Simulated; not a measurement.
# CH6ClGeNO: one molecule under many settings

How do the results and run time of CH6ClGeNO respond when the settings are drawn wide?

Method: the settings change from run to run; program: unnamed code, Gaussian basis.

**1. The molecule**

An earlier PBE0-D4 in a triple-zeta def2 set relaxation fixed the geometry.

SMILES `C[O][GeH]([NH2])[Cl]`, 11 atoms, charge 0, spin multiplicity 1.

Atoms are counted from 1 here; the program's logs count them from 0.

Bond lengths: C1–O2 1.413 Å, C1–H6 1.092 Å, C1–H7 1.097 Å, C1–H8 1.096 Å, O2–Ge3 1.762 Å, Ge3–N4 1.816 Å, Ge3–Cl5 2.149 Å, Ge3–H9 1.533 Å, N4–H10 1.011 Å, N4–H11 1.010 Å. Angles: O2–C1–H6 107.5°, O2–C1–H7 111.9°, O2–C1–H8 112.1°, H6–C1–H7 108.1°, H6–C1–H8 108.6°, H7–C1–H8 108.5°, C1–O2–Ge3 118.3°, O2–Ge3–N4 107.9°, O2–Ge3–Cl5 102.5°, O2–Ge3–H9 113.4°, N4–Ge3–Cl5 114.1°, N4–Ge3–H9 109.7°, Cl5–Ge3–H9 109.1°, Ge3–N4–H10 114.8°, Ge3–N4–H11 115.1°, H10–N4–H11 109.3°.

Geometry (Å):

```
atom    x (Å)    y (Å)    z (Å)
  C1  -0.8419   0.7508   1.4018
  O2  -0.6977   0.9884   0.0163
 Ge3   0.6375   0.2104  -0.8301
  N4   0.4208  -1.5862  -0.6846
 Cl5   0.4211   0.9604  -2.8320
  H6  -1.7557   1.2515   1.7275
  H7  -0.0031   1.1629   1.9770
  H8  -0.9277  -0.3174   1.6297
  H9   2.0158   0.6096  -0.2903
 H10  -0.4179  -1.9485  -1.1173
 H11   1.2141  -2.1390  -0.9775
```

**2. SVWN5/aug-pcseg-2**

Set apart from the defaults: a point charge of 0.50 e beside it.

in.yaml

```yaml
crystal:
  periodic: [false, false, false]
  atoms:
    - {symbol: C, position_ang: [-0.841920, 0.750753, 1.401822]}
    - {symbol: O, position_ang: [-0.697721, 0.988428, 0.016332]}
    - {symbol: Ge, position_ang: [0.637536, 0.210425, -0.830066]}
    - {symbol: N, position_ang: [0.420762, -1.586233, -0.684607]}
    - {symbol: Cl, position_ang: [0.421089, 0.960373, -2.831963]}
    - {symbol: H, position_ang: [-1.755712, 1.251545, 1.727505]}
    - {symbol: H, position_ang: [-0.003084, 1.162888, 1.976966]}
    - {symbol: H, position_ang: [-0.927671, -0.317355, 1.629716]}
    - {symbol: H, position_ang: [2.015773, 0.609605, -0.290260]}
    - {symbol: H, position_ang: [-0.417859, -1.948542, -1.117319]}
    - {symbol: H, position_ang: [1.214109, -2.138988, -0.977526]}
basis:
  gaussian: {orbitals: aug-pcseg-2, point_charges: [{charge: 0.50, position_ang: [6.659, 0.922, -0.134]}]}
hamiltonian: {xc: {name: SVWN5}}
```

Command:

```
$ dft run in.yaml --threads 2 --pin off --events-out ev --progress --plain --max-ram 31744MiB --backend cuda --devices 0, --max-vram 18GiB
```

The log of the run:

```text
Functional definition: SVWN5
  name "SVWN5"
  cite "Dirac, Proc. Camb. Phil. Soc. 26, 376 (1930) doi:10.1017/S0305004100016108"
  cite "Slater, Phys. Rev. 81, 385 (1951) doi:10.1103/PhysRev.81.385"
  cite "Vosko, Wilk & Nusair, Can. J. Phys. 58, 1200 (1980) doi:10.1139/p80-159"
  exchange = slater_x
  correlation = vwn5_c
1705 factors; their error is unknown
mean field evaluation 1: about -73536.5057 eV, gradient 1.0e2 eV
mean field evaluation 2: about -73378.2779 eV, gradient 2.4e2 eV
mean field evaluation 4: about -73554.6202 eV, gradient 2.6e1 eV
mean field evaluation 8: about -73555.9167 eV, gradient 3.7e-1 eV
mean field evaluation 16: about -73555.8517 eV, gradient 1.4e-3 eV
mean field -73555.85171750 eV, -2703.1276926710 hartree, gradient 2.6e-5 eV, S^2 0.000000; 0 other end points of the search recorded, 0 dependent functions left out
reference -73555.85178974 eV, -2703.1276953259 hartree; 38, 38 occupied and 347, 347 virtual orbitals, 1705 factors
Total energy: -73555.85178974 eV, -2703.1276953259 hartree
```

Run time: 2.7 s. Hardware: 1 × H100 (card shared with other runs) with 2 threads of AMD EPYC 7R13, shared host; peak host memory 0.88 GiB.

**3. r2SCAN/x2c-TZVPPall**

Options: atoms shaken by 0.03 Å, D4 dispersion, relativity set to none, high accuracy, the search for lower states set to off.

in.yaml

```yaml
crystal:
  periodic: [false, false, false]
  atoms:
    - {symbol: C, position_ang: [-0.857351, 0.731849, 1.368174]}
    - {symbol: O, position_ang: [-0.702569, 1.029960, 0.034639]}
    - {symbol: Ge, position_ang: [0.638693, 0.201308, -0.837202]}
    - {symbol: N, position_ang: [0.430207, -1.584615, -0.647886]}
    - {symbol: Cl, position_ang: [0.454373, 0.954991, -2.818900]}
    - {symbol: H, position_ang: [-1.741881, 1.237435, 1.729928]}
    - {symbol: H, position_ang: [-0.000968, 1.177539, 2.001396]}
    - {symbol: H, position_ang: [-0.970317, -0.274694, 1.615036]}
    - {symbol: H, position_ang: [1.995938, 0.597225, -0.300330]}
    - {symbol: H, position_ang: [-0.423649, -1.940052, -1.119424]}
    - {symbol: H, position_ang: [1.250071, -2.088350, -0.939684]}
basis:
  gaussian: {orbitals: x2c-TZVPPall}
hamiltonian: {xc: {name: r2SCAN}, dispersion: d4, pseudopotentials: {relativity: none}}
accuracy: high
scf: {lower_state_search: off}
```

Command:

```
$ dft run in.yaml --threads 2 --pin off --events-out ev --progress --plain --max-ram 31744MiB --backend cpu
```

The log of the run, cut to the lines that bear on the results:

```text
Functional definition: r2SCAN
  name "r2SCAN"
  cite "Furness, Kaplan, Ning, Perdew & Sun, J. Phys. Chem. Lett. 11, 8208 (2020) doi:10.1021/acs.jpclett.0c02405"
  cite "Furness, Kaplan, Ning, Perdew & Sun, J. Phys. Chem. Lett. 11, 9248 (2020) doi:10.1021/acs.jpclett.0c03077"
  parent r2scan
[...]
4629 factors; integrals over basis functions are off by at most 5.8e-8 eV
[...]
mean field -73448.12628889 eV, -2699.1688561887 hartree, gradient 5.7e-8 eV, S^2 0.000000; 0 other end points of the search recorded, 0 dependent functions left out
reference -73448.12628983 eV, -2699.1688562233 hartree; 38, 38 occupied and 229, 229 virtual orbitals, 4629 factors
WARN: the results are in doubt because the basis set is contracted for relativity, which is off
Total energy: -73448.18781690 eV, -2699.1711173015 hartree
In doubt: the basis set is contracted for relativity, which is off
Checks for a lower state left out: stability, starts, cluster_reference, orbital_swaps, neighbouring_geometries, increment
```

It took 22 s on 2 threads of AMD EPYC 7R13, shared host; peak memory 1.5 GiB.

**4. RPA/def2-mTZVP**

Set apart from the defaults: atoms shaken by 0.03 Å, a point charge of 0.50 e beside it, relativity set to scalar, correlated electrons set to all, the search for lower states set to off.

in.yaml

```yaml
crystal:
  periodic: [false, false, false]
  atoms:
    - {symbol: C, position_ang: [-0.800567, 0.715531, 1.401921]}
    - {symbol: O, position_ang: [-0.691240, 0.976692, 0.088784]}
    - {symbol: Ge, position_ang: [0.693838, 0.173880, -0.842521]}
    - {symbol: N, position_ang: [0.428767, -1.594176, -0.700490]}
    - {symbol: Cl, position_ang: [0.404919, 0.926243, -2.872040]}
    - {symbol: H, position_ang: [-1.740396, 1.217265, 1.730503]}
    - {symbol: H, position_ang: [-0.012821, 1.150217, 1.991960]}
    - {symbol: H, position_ang: [-0.925298, -0.350028, 1.601402]}
    - {symbol: H, position_ang: [1.982094, 0.610835, -0.227687]}
    - {symbol: H, position_ang: [-0.476909, -1.953897, -1.133999]}
    - {symbol: H, position_ang: [1.239868, -2.109197, -0.965189]}
basis:
  gaussian: {orbitals: def2-mTZVP, point_charges: [{charge: 0.50, position_ang: [5.406, 0.192, 0.559]}]}
hamiltonian: {xc: {name: HF}, pseudopotentials: {relativity: scalar}}
correlation: {method: rpa, electrons: all}
scf: {lower_state_search: off}
```

The command is unchanged.

The log of the run:

```text
Functional definition: HF
  name "HF"
  cite "Fock, Z. Phys. 61, 126 (1930) doi:10.1007/BF01340294"
  parent pbe
  exchange = exact_x
  correlation = 0
these checks for a lower state are left out or cut short: stability, starts, cluster_reference, orbital_swaps, neighbouring_geometries, increment
1281 factors; integrals over basis functions are off by at most 1.2e-3 eV
mean field evaluation 1: about -74123.6249 eV, gradient 4.6e1 eV
mean field evaluation 2: about -74123.6600 eV, gradient 4.6e1 eV
mean field evaluation 4: about -74128.0296 eV, gradient 4.3e0 eV
mean field evaluation 8: about -74128.0841 eV, gradient 1.3e-1 eV
mean field -74128.08413262 eV, -2724.1568460536 hartree, gradient 3.1e-6 eV, S^2 0.000000; 0 other end points of the search recorded, 0 dependent functions left out
reference -74128.08413262 eV, -2724.1568460536 hartree; 38, 38 occupied and 100, 100 virtual orbitals, 1281 factors
Total energy: -74160.91560304 eV, -2725.3633803377 hartree
Relativity: scalar
Checks for a lower state left out: stability, starts, cluster_reference, orbital_swaps, neighbouring_geometries, increment
```

It took 3.1 s on 2 threads of AMD EPYC 7R13, shared host.

**5. PBE0-DH/pcseg-2**

in.yaml

```yaml
crystal:
  periodic: [false, false, false]
  atoms:
    - {symbol: C, position_ang: [-0.841920, 0.750753, 1.401822]}
    - {symbol: O, position_ang: [-0.697721, 0.988428, 0.016332]}
    - {symbol: Ge, position_ang: [0.637536, 0.210425, -0.830066]}
    - {symbol: N, position_ang: [0.420762, -1.586233, -0.684607]}
    - {symbol: Cl, position_ang: [0.421089, 0.960373, -2.831963]}
    - {symbol: H, position_ang: [-1.755712, 1.251545, 1.727505]}
    - {symbol: H, position_ang: [-0.003084, 1.162888, 1.976966]}
    - {symbol: H, position_ang: [-0.927671, -0.317355, 1.629716]}
    - {symbol: H, position_ang: [2.015773, 0.609605, -0.290260]}
    - {symbol: H, position_ang: [-0.417859, -1.948542, -1.117319]}
    - {symbol: H, position_ang: [1.214109, -2.138988, -0.977526]}
basis:
  gaussian: {orbitals: pcseg-2}
hamiltonian: {xc: {name: PBE0-DH}}
output: {forces: true}
```

The command is unchanged.

The log of the run, cut to the lines that bear on the results:

```text
Functional definition: PBE0-DH
  name "PBE0-DH"
  cite "Brémond & Adamo, J. Chem. Phys. 135, 024106 (2011) doi:10.1063/1.3604569"
  cite "Perdew, Burke & Ernzerhof, Phys. Rev. Lett. 77, 3865 (1996) doi:10.1103/PhysRevLett.77.3865"
[...]
1525 factors; integrals over basis functions are off by at most 9.2e-4 eV
[...]
mean field -73694.00417038 eV, -2708.2047016715 hartree, gradient 6.1e-6 eV, S^2 0.000000; 0 other end points of the search recorded, 0 dependent functions left out
17 core orbitals not correlated: weight in the atoms' cores, before any rotation towards them, 1.000 or more for the frozen orbitals, at most 0.000 for the correlated occupied ones
reference -73694.00419618 eV, -2708.2047026196 hartree; 21, 21 occupied and 213, 213 virtual orbitals, 1525 factors
second order -33.08784954 eV of doubles, -0.00000000 eV of singles
[...]
Atom 1 at    -0.697721     0.988428     0.016332 Å, force     0.241079    -0.184784     0.042866 eV/Å
Atom 2 at     0.637536     0.210425    -0.830066 Å, force    -0.180214     0.024088     0.048419 eV/Å
Atom 3 at     0.420762    -1.586233    -0.684607 Å, force     0.021285     0.066836    -0.185508 eV/Å
Atom 4 at     0.421089     0.960373    -2.831963 Å, force     0.033368    -0.087305     0.208671 eV/Å
Atom 5 at    -1.755712     1.251545     1.727505 Å, force     0.159752    -0.088527    -0.057746 eV/Å
Atom 6 at    -0.003084     1.162888     1.976966 Å, force    -0.137148    -0.065865    -0.114373 eV/Å
Atom 7 at    -0.927671    -0.317355     1.629716 Å, force     0.015560     0.179647    -0.053041 eV/Å
Atom 8 at     2.015773     0.609605    -0.290260 Å, force    -0.144835    -0.035639    -0.061846 eV/Å
Atom 9 at    -0.417859    -1.948542    -1.117319 Å, force     0.179814     0.069513     0.089192 eV/Å
Atom 10 at     1.214109    -2.138988    -0.977526 Å, force    -0.170544     0.109772     0.062014 eV/Å
Dipole moment:     0.194367    -0.418930     0.322757 e Å
```

Wall time 24 s (2 threads of AMD EPYC 7R13, shared host); peak memory 0.87 GiB.

Largest force 0.307 eV/Å, dipole 2.71 D.

**6. PBE0/aug-pcseg-2**

This run has D3(BJ) with three-body dispersion.

Changes to in.yaml since step 5:

```diff
@@ -15,4 +15,4 @@
 basis:
-  gaussian: {orbitals: pcseg-2}
-hamiltonian: {xc: {name: PBE0-DH}}
+  gaussian: {orbitals: aug-pcseg-2}
+hamiltonian: {xc: {name: PBE0}, dispersion: d3bjatm}
 output: {forces: true}
```

Command:

```
$ dft run in.yaml --threads 2 --pin off --events-out ev --progress --plain --max-ram 31744MiB --backend cuda --devices 0, --max-vram 18GiB
```

The log of the run, cut to the lines that bear on the results:

```text
Functional definition: PBE0
  name "PBE0"
  cite "Adamo & Barone, J. Chem. Phys. 110, 6158 (1999) doi:10.1063/1.478522"
  cite "Perdew, Burke & Ernzerhof, Phys. Rev. Lett. 77, 3865 (1996) doi:10.1103/PhysRevLett.77.3865"
  parent pbe
[...]
1775 factors; their error is unknown
[...]
mean field -73701.93132430 eV, -2708.4960192048 hartree, gradient 3.2e-5 eV, S^2 0.000000; 0 other end points of the search recorded, 0 dependent functions left out
[...]
reference -73701.93137875 eV, -2708.4960212057 hartree; 38, 38 occupied and 347, 347 virtual orbitals, 1775 factors
Total energy: -73702.14100145 eV, -2708.5037246980 hartree
Atom 0 at    -0.841920     0.750753     1.401822 Å, force    -0.008180    -0.002708     0.041115 eV/Å
Atom 1 at    -0.697721     0.988428     0.016332 Å, force     0.009762    -0.007255     0.004228 eV/Å
Atom 2 at     0.637536     0.210425    -0.830066 Å, force     0.024780     0.001740     0.050598 eV/Å
Atom 3 at     0.420762    -1.586233    -0.684607 Å, force    -0.004173    -0.022770    -0.029668 eV/Å
Atom 4 at     0.421089     0.960373    -2.831963 Å, force    -0.000875     0.007605    -0.030645 eV/Å
Atom 5 at    -1.755712     1.251545     1.727505 Å, force     0.036236    -0.022143    -0.010761 eV/Å
Atom 6 at    -0.003084     1.162888     1.976966 Å, force    -0.029166    -0.013367    -0.027865 eV/Å
Atom 7 at    -0.927671    -0.317355     1.629716 Å, force     0.001865     0.040294    -0.011504 eV/Å
Atom 8 at     2.015773     0.609605    -0.290260 Å, force    -0.030725    -0.004207    -0.009171 eV/Å
Atom 9 at    -0.417859    -1.948542    -1.117319 Å, force     0.033900     0.006600     0.014745 eV/Å
Atom 10 at     1.214109    -2.138988    -0.977526 Å, force    -0.033426     0.016211     0.008929 eV/Å
Dipole moment:     0.183422    -0.403768     0.312094 e Å
```

It took 2.5 s on 1 × H100 (card shared with other runs) with 2 threads of AMD EPYC 7R13, shared host; peak host memory 0.99 GiB.

Largest force 0.056 eV/Å, dipole 2.60 D.

[end of part 1 of 2]
